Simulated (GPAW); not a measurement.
Ge3Pd:

```
CELL_PARAMETERS angstrom
4.14202 0.00000 0.00000
0.00000 4.14202 0.00000
0.00000 0.00000 4.14202
ATOMIC_POSITIONS crystal
Pd 0.00000 0.00000 0.00000
Ge 0.50000 0.50000 0.00000
Ge 0.50000 0.00000 0.50000
Ge 0.00000 0.50000 0.50000
```

The cell comes from a database or a generator and needn't be the stable form of this composition.

```yaml
Program: GPAW 26.7.0
Task: relaxation of cell and atoms
Functional: PBEsol
Dispersion: D3(BJ)+ATM
Potentials_or_basis: PAW data sets generated in the run's folder for this functional
Cutoff: 600 eV
Basis: pw
k_mesh: 7 × 7 × 7
Occupations: fermi-dirac, width 0.05 eV
Spin: no spin polarisation
```

At the start: pressure -7.8 GPa; volume 17.77 Å³/atom.

Q: How do energy, volume and symmetry change on relaxing?

A: Over 4 steps the energy falls by 38.4 meV/atom and the volume is 16.36 Å³/atom (-7.9 %); space group Pm-3m (No. 221, to 0.05 Å).

Step by step:
```tsv
step	energy change (eV)	largest force (eV/Å)	pressure (GPa)	volume (Å³)
1	0.0000	0.0000	-7.85	71.06
2	-0.0310	0.0000	-7.14	70.40
3	-0.1505	0.0000	1.35	64.60
4	-0.1535	0.0000	-0.16	65.42
```

Final structure:
```
CELL_PARAMETERS angstrom
4.02946 0.00000 0.00000
0.00000 4.02946 0.00000
0.00000 0.00000 4.02946
ATOMIC_POSITIONS crystal
Pd 0.00000 0.00000 0.00000
Ge 0.50000 0.50000 0.00000
Ge 0.50000 0.00000 0.50000
Ge 0.00000 0.50000 0.50000
```

Caveat: the real-space grid changes only in steps as the cell moves; pairwise dispersion overbinds metals, which lowers pressure and volume.

The GPAW run behind this (4 atoms in its input) took 3.6 min on one thread of Intel Xeon at 2.5 GHz (Skylake/Cascade Lake). The host was shared, so the time is rough.
